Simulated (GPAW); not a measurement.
# RuW (P-6m2) in GPAW: further runs

The runs below take RuW through optical spectrum, with LDA, AM05, PBEsol, PBE, RPBE.

All numbers are computed with GPAW 26.7.0; they aren't measurements. Logs are shortened: lines on timing, memory, paths and dates and some standing lists are left out, and cuts for length are marked. The log counts tension as positive stress, the text compression.

## Step 1: Starting point

It takes space group P-6m2 (No. 187, hexagonal). Conventional cell: a = 2.767 Å, b = 2.767 Å, c = 4.462 Å, α = 90.00°, β = 90.00°, γ = 120.00°. W (site symmetry -6m2) has 6 Ru at 2.74 Å and 6 W at 2.77 Å as nearest neighbours. Ru (site symmetry -6m2) is surrounded by 6 W at 2.74 Å and 6 Ru at 2.77 Å.

The cell comes from a database or a generator and needn't be the stable form of this composition.

## Step 2: Optical spectrum, LDA

Contents of run.py:

```python
from ase.dft.bandgap import bandgap
from ase.io import read, write
from gpaw import GPAW, PW
from gpaw.response.df import DielectricFunction

atoms = read('RuW.xyz')

calc = GPAW(mode=PW(400),
            xc='LDA',
            kpts={'size': (9, 9, 5), 'gamma': True},
            occupations={'name': 'fermi-dirac', 'width': 0.05},
            nbands=28,
            convergence={'density': 1e-06},
            maxiter=150,
            txt='gpaw.txt')
atoms.calc = calc
energy = atoms.get_potential_energy()
calc.write('gs.gpw')
write('result.traj', atoms)
print(f'Energy: {energy:.6f} eV')
print('Fermi level:', round(calc.get_fermi_level(), 4), 'eV')
print(f'Gap: {bandgap(calc)[0]:.4f} eV, direct: {bandgap(calc, direct=True)[0]:.4f} eV')

dense = calc.fixed_density(kpts={'size': (25, 25, 13), 'gamma': True},
                           nbands=41, convergence={'bands': 35, 'eigenstates': 1e-7},
                           update_fermi_level=True, txt='dense.txt')
dense.write('dense.gpw', mode='all')

df = DielectricFunction('dense.gpw', frequencies={'type': 'nonlinear', 'domega0': 0.05, 'omega2': 10},
                        eta=0.1, ecut=50, nbands=35, rate='eta', txt='df.txt')
for direction in ['x', 'z']:
    df.get_dielectric_function(xc='RPA', direction=direction, filename=f'df_{direction}.csv')
```

Contents of RuW.xyz:

```xyz
2
Lattice="2.7668085886 0.0000000000 0.0000000000 -1.3834042943 2.3961265251 0.0000000000 0.0000000000 0.0000000000 4.4622399400" Properties=species:S:1:pos:R:3 pbc="T T T"
W      1.3834042944      0.7987088416      0.0000000000
Ru     0.0000000000      0.0000000000      2.2311199700
```

Potentials or basis: the program's PAW data sets (release 1.2.1) made for this functional, pw.

On the command line:

```console
> OMP_NUM_THREADS=1 python run.py
```

gpaw.txt:

```text
__  _  _
 | _ |_)|_||  |
 |__||  | ||/\| - 26.7.0

Input parameters:
  mode=PW(ecut=400.0),
  convergence={'density': 1e-06},
  kpts=MonkhorstPack(size=(9, 9, 5), gamma=True),
  maxiter=150,
  nbands=28,
  occupations=Occupations(name='fermi-dirac', width=0.05),
  xc=XC(name='LDA')

Diagonalizing LCAO Hamiltonian
Converting LCAO to pw mode

       Ru

           W

Atoms  # Å, Bohr magnetons
|   | symbol |        x |        y |        z |    initial magnetic moments |
|---|--------|----------|----------|----------|-----------------------------|
| 0 |      W | 1.383404 | 0.798709 | 0.000000 | ( 0.0000,  0.0000,  0.0000) |
| 1 |     Ru | 0.000000 | 0.000000 | 2.231120 | ( 0.0000,  0.0000,  0.0000) |

Unit cell  # Å
| periodic |         x |        y |        z |  lengths |     angles |
|----------|-----------|----------|----------|----------|------------|
|      yes |  2.766809 | 0.000000 | 0.000000 | 2.766809 |  90.000000 |
|      yes | -1.383404 | 2.396127 | 0.000000 | 2.766809 |  90.000000 |
|      yes |  0.000000 | 0.000000 | 4.462240 | 4.462240 | 120.000000 |

Number of symmetries: 12
Symmetry operations  # r_c * U_cc + t_c -> r_c
|    | kind |            matrix            |
|----|------|------------------------------|
|  0 |  σ   |  1, 1, 0,  0,-1, 0,  0, 0, 1 |
|  1 |  C2  |  1, 1, 0,  0,-1, 0,  0, 0,-1 |
|  2 |  E   |  1, 0, 0,  0, 1, 0,  0, 0, 1 |
|  3 |  σ   |  1, 0, 0,  0, 1, 0,  0, 0,-1 |
|  4 |  C3  |  0, 1, 0, -1,-1, 0,  0, 0, 1 |
|  5 |  S3  |  0, 1, 0, -1,-1, 0,  0, 0,-1 |
|  6 |  σ   |  0,-1, 0, -1, 0, 0,  0, 0, 1 |
|  7 |  C2  |  0,-1, 0, -1, 0, 0,  0, 0,-1 |
|  8 |  σ   | -1, 0, 0,  1, 1, 0,  0, 0, 1 |
|  9 |  C2  | -1, 0, 0,  1, 1, 0,  0, 0,-1 |
| 10 |  C3  | -1,-1, 0,  1, 0, 0,  0, 0, 1 |
| 11 |  S3  | -1,-1, 0,  1, 0, 0,  0, 0,-1 |

BZ-sampling:
  Number of BZ points: 405
  Number of IBZ points: 36

  Monkhorst-Pack size: [9, 9, 5]
  Monkhorst-Pack shift: [0, 0, 0]

K-points  # in reciprocal-cell coordinates
|     |                                coordinates |     weight |
|-----|--------------------------------------------|------------|
|   0 | (  0.00000000,   0.00000000,   0.00000000) | 0.00246914 |
|   1 | (  0.00000000,   0.00000000,   0.20000000) | 0.00493827 |
|   2 | (  0.00000000,   0.00000000,   0.40000000) | 0.00493827 |
|   3 | (  0.11111111,   0.00000000,   0.00000000) | 0.01481481 |
|   4 | (  0.11111111,   0.00000000,   0.20000000) | 0.02962963 |
|   5 | (  0.11111111,   0.00000000,   0.40000000) | 0.02962963 |
|   6 | (  0.22222222,  -0.11111111,   0.00000000) | 0.01481481 |
|   7 | (  0.22222222,  -0.11111111,   0.20000000) | 0.02962963 |
|   8 | (  0.22222222,  -0.11111111,   0.40000000) | 0.02962963 |
|   9 | (  0.22222222,   0.00000000,   0.00000000) | 0.01481481 |
| ... |                                            |            |
|  35 | (  0.44444444,   0.44444444,   0.40000000) | 0.02962963 |

Plane wave coefficients: 555
Cutoff: 400.0 eV

Spin-components: 1 (collinear spins)
Bands:           28
Projectors:      12
Spin-degeneracy: 2
Datatype:        complex128

Parallelization:
  kpt:    1
  domain: 1
  band:   1

Density:
  Valence electrons: 30.0
  Components: 1
  Grid points: [14 14 21]
  Charge: 0.0  # |e|

Potential:
  Grid points: [14 14 21]

species:
  W:
    name:    Tungsten
    Z:       74.0
    valence: 14
    core:    60
    charge:  0.0  # [|e|]
    compensation charges:
      type: gauss
      rc: 0.40  # [Å]
      lmax: 2
    cutoffs:
      filter: 2.36  # [Å]
      core: 3.02  # [Å]
    projectors
    | kind |    occ | energy [eV] | rcut [Å] |
    |------|--------|-------------|----------|
    |   5s |  2.000 |     -79.053 |    1.344 |
    |   6s |  2.000 |      -5.886 |    1.344 |
    |   5p |  6.000 |     -43.417 |    1.355 |
    |   6p |  0.000 |      -1.469 |    1.355 |
    |   5d |  4.000 |      -4.693 |    1.228 |
    |    d |        |      22.518 |    1.228 |

    Using partial waves for W as LCAO basis

  Ru:
    name:    Ruthenium
    Z:       44.0
    valence: 16
    core:    28
    charge:  0.0  # [|e|]
    compensation charges:
      type: gauss
      rc: 0.39  # [Å]
      lmax: 2
    cutoffs:
      filter: 2.16  # [Å]
      core: 1.30  # [Å]
    projectors
    | kind |    occ | energy [eV] | rcut [Å] |
    |------|--------|-------------|----------|
    |   4s |  2.000 |     -76.385 |    1.281 |
    |   5s |  1.000 |      -4.507 |    1.281 |
    |   4p |  6.000 |     -46.536 |    1.286 |
    |   5p |  0.000 |      -1.033 |    1.286 |
    |   4d |  7.000 |      -5.402 |    1.254 |
    |    d |        |      21.810 |    1.254 |

    Using partial waves for Ru as LCAO basis

Reference energy: -561639.521169  # eV

eigensolver:
  PPCG
  Converge bands: occupied
  niter=2

density mixing:
  MSR1-Mixer
  Pratt-step length: 0.05
  Maximum mixing coefficient: 0.75
  Old densities: 10
  SVD Regularization: 0.005
  Good broyden scale: 1.0
  Trust region scale: 1.0
  Backstep threshold: 4.0
  History deletion threshold: 6.0
  Fourier metric: weight=20.0, sigma=0.015

occupation numbers:
  Fermi-Dirac:
    width: 0.0500  # eV

poisson solver:
  ecut: 3200.0  # eV

xc functional:
  name: None

convergence criteria:
- Maximum integral of absolute [dens]ity change: 1e-06 electrons / valence electron
- Maximum [total energy] change in last 3 cyles: 0.0005 eV / valence electron
- Maximum integral of absolute [eigenst]ate change: 4e-08 eV^2 / valence electron
maximum number of iterations: 150

SCF iterations
|iter     | |      energy | eigst |  dens |
|---------|-|-------------|-------|-------|
|iter:   1| |  -25.318117 | -0.02 |       |
|iter:   2| |  -24.447953 | -2.59 | -1.05 |
|iter:   3| |  -23.790648 | -2.41 | -1.17 |
|iter:   4| |  -23.482201 | -2.23 | -1.39 |
|iter:   5| |  -23.471458 | -4.01 | -2.00 |
|iter:   6| |  -23.469014c| -4.14 | -2.25 |
|iter:   7| |  -23.468965c| -5.40 | -2.95 |
|iter:   8| |  -23.468939c| -6.73 | -3.49 |
|iter:   9| |  -23.468943c| -8.04c| -4.17 |
|iter:  10| |  -23.468943c| -7.49c| -4.60 |
|iter:  11| |  -23.468943c| -8.52c| -5.33 |
|iter:  12| |  -23.468943c| -9.37c| -6.02c|

Converged in 12 steps
Energy contributions relative to reference atoms: (reference = -561639.521169)

Energy contributions:
  Kinetic:          -0.548061
  Coulomb:          -4.705829
  Zero:             -0.259874
  External:          0.000000
  Xc:              -17.948111
  Entropy:          -0.014134
  Spinorbit:         0.000000
  ----------------------------
  Free energy:     -23.476010
  Extrapolated:    -23.468943

dipole moment: (-1.088227, -10.602099, -16.694530)  # |e|*Ang

Fermi level: 13.288
Eigenvalues  # (at kpt = [0.000, 0.000, 0.000])
| band index |      eig [eV] | occ [0-2] |
|------------|---------------|-----------|
|          0 |       -60.174 |     2.000 |
|        ... |               |           |
|          9 |         7.608 |     2.000 |
|         10 |        11.311 |     2.000 |
|         11 |        11.311 |     2.000 |
|         12 |        11.780 |     2.000 |
|         13 |        12.864 |     2.000 |
|         14 |        12.864 |     2.000 |
|         15 |        13.133 |     1.913 |
|         16 |        13.133 |     1.913 |
|         17 |        14.437 |     0.000 |
|         18 |        16.903 |     0.000 |
|         19 |        16.903 |     0.000 |
|         20 |        23.675 |     0.000 |
|         21 |        27.383 |     0.000 |
|         22 |        29.767 |     0.000 |
|         23 |        31.114 |     0.000 |
|         24 |        35.797 |     0.000 |
|        ... |               |           |
|         27 |        35.839 |     0.000 |

No gap
No difference between direct/indirect transitions
# Writing to gs.gpw (mode='')
```

It took 3.5 min on 1 thread of Arm Neoverse V2, shared host; peak memory 0.55 GiB.

What came out:

| Quantity | Value |
| --- | --- |
| Free energy | -23.4760 eV |
| Band gap on the k mesh | none (metal or under the smearing width) |

Dielectric function (mean over the directions given):
| energy (eV) | real part | imaginary part |
| --- | --- | --- |
| 0.41 | -141.60 | 127.75 |
| 1.26 | -3.22 | 45.04 |
| 2.30 | -4.99 | 34.89 |
| 3.30 | -1.72 | 17.01 |
| 4.30 | -6.00 | 19.74 |
| 5.31 | -6.61 | 10.57 |
| 6.31 | -6.36 | 6.68 |
| 7.12 | -4.91 | 4.58 |
| 8.16 | -2.98 | 2.68 |
| 9.18 | -1.82 | 2.06 |
| 10.16 | -0.42 | 2.11 |
| 11.20 | -0.73 | 2.41 |
| 12.19 | -0.30 | 2.06 |
| 13.00 | -0.31 | 2.11 |
| 14.10 | -0.14 | 1.96 |
| 15.13 | 0.20 | 2.07 |
| 16.21 | 0.18 | 2.40 |
| 17.36 | -0.64 | 2.21 |
| 18.58 | -1.04 | 1.75 |
| 19.87 | -0.82 | 0.99 |

Caveat: the intraband term hangs on this k mesh; the long-wavelength limit can be off by several per cent where d states take part; independent-particle spectra lack excitons. The run has no spin-orbit coupling, so splittings on W are missing.

## Step 3: Optical spectrum, AM05

Changes to run.py since step 2:

```diff
@@ -2,4 +2,6 @@
 from ase.io import read, write
-from gpaw import GPAW, PW
+from gpaw import GPAW, PW, setup_paths
 from gpaw.response.df import DielectricFunction
+
+setup_paths.insert(0, '.')
 
@@ -8,3 +10,3 @@
 calc = GPAW(mode=PW(400),
-            xc='LDA',
+            xc='AM05',
             kpts={'size': (9, 9, 5), 'gamma': True},
```

RuW.xyz is that of step 2.

Potentials or basis: PAW data sets generated in the run's folder for this functional, pw.

On the command line:

```console
> gpaw-setup -f AM05 Ru W
> OMP_NUM_THREADS=1 python run.py
```

gpaw.txt:

```text
__  _  _
 | _ |_)|_||  |
 |__||  | ||/\| - 26.7.0

Input parameters:
  mode=PW(ecut=400.0),
  convergence={'density': 1e-06},
  kpts=MonkhorstPack(size=(9, 9, 5), gamma=True),
  maxiter=150,
  nbands=28,
  occupations=Occupations(name='fermi-dirac', width=0.05),
  xc=XC(name='AM05')

Diagonalizing LCAO Hamiltonian
Converting LCAO to pw mode

       Ru

           W

Atoms  # Å, Bohr magnetons
|   | symbol |        x |        y |        z |    initial magnetic moments |
|---|--------|----------|----------|----------|-----------------------------|
| 0 |      W | 1.383404 | 0.798709 | 0.000000 | ( 0.0000,  0.0000,  0.0000) |
| 1 |     Ru | 0.000000 | 0.000000 | 2.231120 | ( 0.0000,  0.0000,  0.0000) |

Unit cell  # Å
| periodic |         x |        y |        z |  lengths |     angles |
|----------|-----------|----------|----------|----------|------------|
|      yes |  2.766809 | 0.000000 | 0.000000 | 2.766809 |  90.000000 |
|      yes | -1.383404 | 2.396127 | 0.000000 | 2.766809 |  90.000000 |
|      yes |  0.000000 | 0.000000 | 4.462240 | 4.462240 | 120.000000 |

Number of symmetries: 12
Symmetry operations  # r_c * U_cc + t_c -> r_c
|    | kind |            matrix            |
|----|------|------------------------------|
|  0 |  σ   |  1, 1, 0,  0,-1, 0,  0, 0, 1 |
|  1 |  C2  |  1, 1, 0,  0,-1, 0,  0, 0,-1 |
|  2 |  E   |  1, 0, 0,  0, 1, 0,  0, 0, 1 |
|  3 |  σ   |  1, 0, 0,  0, 1, 0,  0, 0,-1 |
|  4 |  C3  |  0, 1, 0, -1,-1, 0,  0, 0, 1 |
|  5 |  S3  |  0, 1, 0, -1,-1, 0,  0, 0,-1 |
|  6 |  σ   |  0,-1, 0, -1, 0, 0,  0, 0, 1 |
|  7 |  C2  |  0,-1, 0, -1, 0, 0,  0, 0,-1 |
|  8 |  σ   | -1, 0, 0,  1, 1, 0,  0, 0, 1 |
|  9 |  C2  | -1, 0, 0,  1, 1, 0,  0, 0,-1 |
| 10 |  C3  | -1,-1, 0,  1, 0, 0,  0, 0, 1 |
| 11 |  S3  | -1,-1, 0,  1, 0, 0,  0, 0,-1 |

BZ-sampling:
  Number of BZ points: 405
  Number of IBZ points: 36

  Monkhorst-Pack size: [9, 9, 5]
  Monkhorst-Pack shift: [0, 0, 0]

K-points  # in reciprocal-cell coordinates
|     |                                coordinates |     weight |
|-----|--------------------------------------------|------------|
|   0 | (  0.00000000,   0.00000000,   0.00000000) | 0.00246914 |
|   1 | (  0.00000000,   0.00000000,   0.20000000) | 0.00493827 |
|   2 | (  0.00000000,   0.00000000,   0.40000000) | 0.00493827 |
|   3 | (  0.11111111,   0.00000000,   0.00000000) | 0.01481481 |
|   4 | (  0.11111111,   0.00000000,   0.20000000) | 0.02962963 |
|   5 | (  0.11111111,   0.00000000,   0.40000000) | 0.02962963 |
|   6 | (  0.22222222,  -0.11111111,   0.00000000) | 0.01481481 |
|   7 | (  0.22222222,  -0.11111111,   0.20000000) | 0.02962963 |
|   8 | (  0.22222222,  -0.11111111,   0.40000000) | 0.02962963 |
|   9 | (  0.22222222,   0.00000000,   0.00000000) | 0.01481481 |
| ... |                                            |            |
|  35 | (  0.44444444,   0.44444444,   0.40000000) | 0.02962963 |

Plane wave coefficients: 555
Cutoff: 400.0 eV

Spin-components: 1 (collinear spins)
Bands:           28
Projectors:      12
Spin-degeneracy: 2
Datatype:        complex128

Parallelization:
  kpt:    1
  domain: 1
  band:   1

Density:
  Valence electrons: 30.0
  Components: 1
  Grid points: [14 14 21]
  Charge: 0.0  # |e|

Potential:
  Grid points: [14 14 21]

species:
  W:
    name:    Tungsten
    Z:       74.0
    valence: 14
    core:    60
    charge:  0.0  # [|e|]
    compensation charges:
      type: gauss
      rc: 0.40  # [Å]
      lmax: 2
    cutoffs:
      filter: 2.36  # [Å]
      core: 3.02  # [Å]
    projectors
    | kind |    occ | energy [eV] | rcut [Å] |
    |------|--------|-------------|----------|
    |   5s |  2.000 |     -78.865 |    1.344 |
    |   6s |  2.000 |      -5.660 |    1.344 |
    |   5p |  6.000 |     -43.244 |    1.355 |
    |   6p |  0.000 |      -1.291 |    1.355 |
    |   5d |  4.000 |      -4.487 |    1.228 |
    |    d |        |      22.725 |    1.228 |

    Using partial waves for W as LCAO basis

  Ru:
    name:    Ruthenium
    Z:       44.0
    valence: 16
    core:    28
    charge:  0.0  # [|e|]
    compensation charges:
      type: gauss
      rc: 0.39  # [Å]
      lmax: 2
    cutoffs:
      filter: 2.16  # [Å]
      core: 1.30  # [Å]
    projectors
    | kind |    occ | energy [eV] | rcut [Å] |
    |------|--------|-------------|----------|
    |   4s |  2.000 |     -76.164 |    1.281 |
    |   5s |  1.000 |      -4.205 |    1.281 |
    |   4p |  6.000 |     -46.333 |    1.286 |
    |   5p |  0.000 |      -0.844 |    1.286 |
    |   4d |  7.000 |      -5.187 |    1.254 |
    |    d |        |      22.024 |    1.254 |

    Using partial waves for Ru as LCAO basis

Reference energy: -561654.764756  # eV

eigensolver:
  PPCG
  Converge bands: occupied
  niter=2

density mixing:
  MSR1-Mixer
  Pratt-step length: 0.05
  Maximum mixing coefficient: 0.75
  Old densities: 10
  SVD Regularization: 0.005
  Good broyden scale: 1.0
  Trust region scale: 1.0
  Backstep threshold: 4.0
  History deletion threshold: 6.0
  Fourier metric: weight=20.0, sigma=0.015

occupation numbers:
  Fermi-Dirac:
    width: 0.0500  # eV

poisson solver:
  ecut: 3200.0  # eV

xc functional:
  name: AM05 with 2 nearest neighbor stencil

convergence criteria:
- Maximum integral of absolute [dens]ity change: 1e-06 electrons / valence electron
- Maximum [total energy] change in last 3 cyles: 0.0005 eV / valence electron
- Maximum integral of absolute [eigenst]ate change: 4e-08 eV^2 / valence electron
maximum number of iterations: 150

SCF iterations
|iter     | |      energy | eigst |  dens |
|---------|-|-------------|-------|-------|
|iter:   1| |  -23.899424 | -0.01 |       |
|iter:   2| |  -23.006580 | -2.59 | -1.03 |
|iter:   3| |  -22.338315 | -2.41 | -1.15 |
|iter:   4| |  -22.041341 | -2.24 | -1.37 |
|iter:   5| |  -22.034878 | -3.96 | -1.98 |
|iter:   6| |  -22.034648c| -4.12 | -2.24 |
|iter:   7| |  -22.034616c| -5.54 | -2.95 |
|iter:   8| |  -22.034598c| -6.84 | -3.58 |
|iter:   9| |  -22.034601c| -8.07c| -4.28 |
|iter:  10| |  -22.034601c| -7.69c| -4.75 |
|iter:  11| |  -22.034601c| -8.62c| -5.41 |
|iter:  12| |  -22.034601c| -9.46c| -6.21c|

Converged in 12 steps
Energy contributions relative to reference atoms: (reference = -561654.764756)

Energy contributions:
  Kinetic:          -1.127632
  Coulomb:          -4.478191
  Zero:             -0.161181
  External:          0.000000
  Xc:              -16.260591
  Entropy:          -0.014011
  Spinorbit:         0.000000
  ----------------------------
  Free energy:     -22.041606
  Extrapolated:    -22.034601

dipole moment: (-1.063147, -10.599357, -16.661268)  # |e|*Ang

Fermi level: 13.430
Eigenvalues  # (at kpt = [0.000, 0.000, 0.000])
| band index |      eig [eV] | occ [0-2] |
|------------|---------------|-----------|
|          0 |       -60.059 |     2.000 |
|        ... |               |           |
|          9 |         7.762 |     2.000 |
|         10 |        11.472 |     2.000 |
|         11 |        11.472 |     2.000 |
|         12 |        11.958 |     2.000 |
|         13 |        13.028 |     1.999 |
|         14 |        13.028 |     1.999 |
[... 8 lines left out ...]
|         23 |        31.203 |     0.000 |
|         24 |        35.908 |     0.000 |
|        ... |               |           |
|         27 |        36.041 |     0.000 |

No gap
No difference between direct/indirect transitions
# Writing to gs.gpw (mode='')
```

stdout:

```text
Energy: -22.034601 eV
Fermi level: 13.43 eV
Gap: 0.0000 eV, direct: 0.0000 eV
```

df.txt:

```text
NonLinearFrequencyDescriptor(from 0.000 to 111.651 eV, 398 points)
NonLinearFrequencyDescriptor(from 0.000 to 111.651 eV, 398 points)

Calculating chi0 body with:
    Ground state adapter containing:
    Number of spins: 1
    Number of kpoints: 8125
    Number of irreducible kpoints: 455
    Number of completely occupied states: 12
    Number of partially occupied states: 18

    Linear response parametrization:
[... 44 lines left out ...]
    Number of spins: 1
    Number of kpoints: 8125
    Number of irreducible kpoints: 455
    Number of completely occupied states: 12
    Number of partially occupied states: 18

Symmetries of q_c:
    Direct symmetries (Uq -> q): 12
    Indirect symmetries (TUq -> q): 12
In total 24 allowed symmetries.

Integral kind: intraband
Plasma frequency:
[[6.67+0.j 0.  +0.j 0.  +0.j]
 [0.  +0.j 6.67+0.j 0.  +0.j]
 [0.  +0.j 0.  +0.j 5.44+0.j]]

Finished calculating chi0
```

Run time: 3.5 min. Hardware: 1 thread of Arm Neoverse V2, shared host; peak memory 0.56 GiB.

What came out:

```
Free energy            : -22.0416 eV
Band gap on the k mesh : none (metal or under the smearing width)
```

Dielectric function (mean over the directions given):
```tsv
energy (eV)	real part	imaginary part
0.41	-145.40	129.16
1.26	-3.95	44.15
2.30	-4.37	34.77
3.30	-1.89	16.78
4.30	-5.49	19.87
5.31	-6.41	10.50
6.31	-6.28	6.90
7.12	-4.88	4.64
8.16	-3.02	2.69
9.18	-1.82	2.08
10.16	-0.37	2.00
11.20	-0.63	2.47
12.19	-0.26	2.06
13.00	-0.29	2.14
14.10	-0.11	1.99
15.13	0.20	2.20
16.21	0.08	2.57
17.36	-0.71	2.21
18.58	-1.10	1.70
19.87	-0.82	0.96
```

Caveat: the intraband term hangs on this k mesh; the long-wavelength limit can be off by several per cent where d states take part; independent-particle spectra lack excitons.

[end of part 1 of 3]
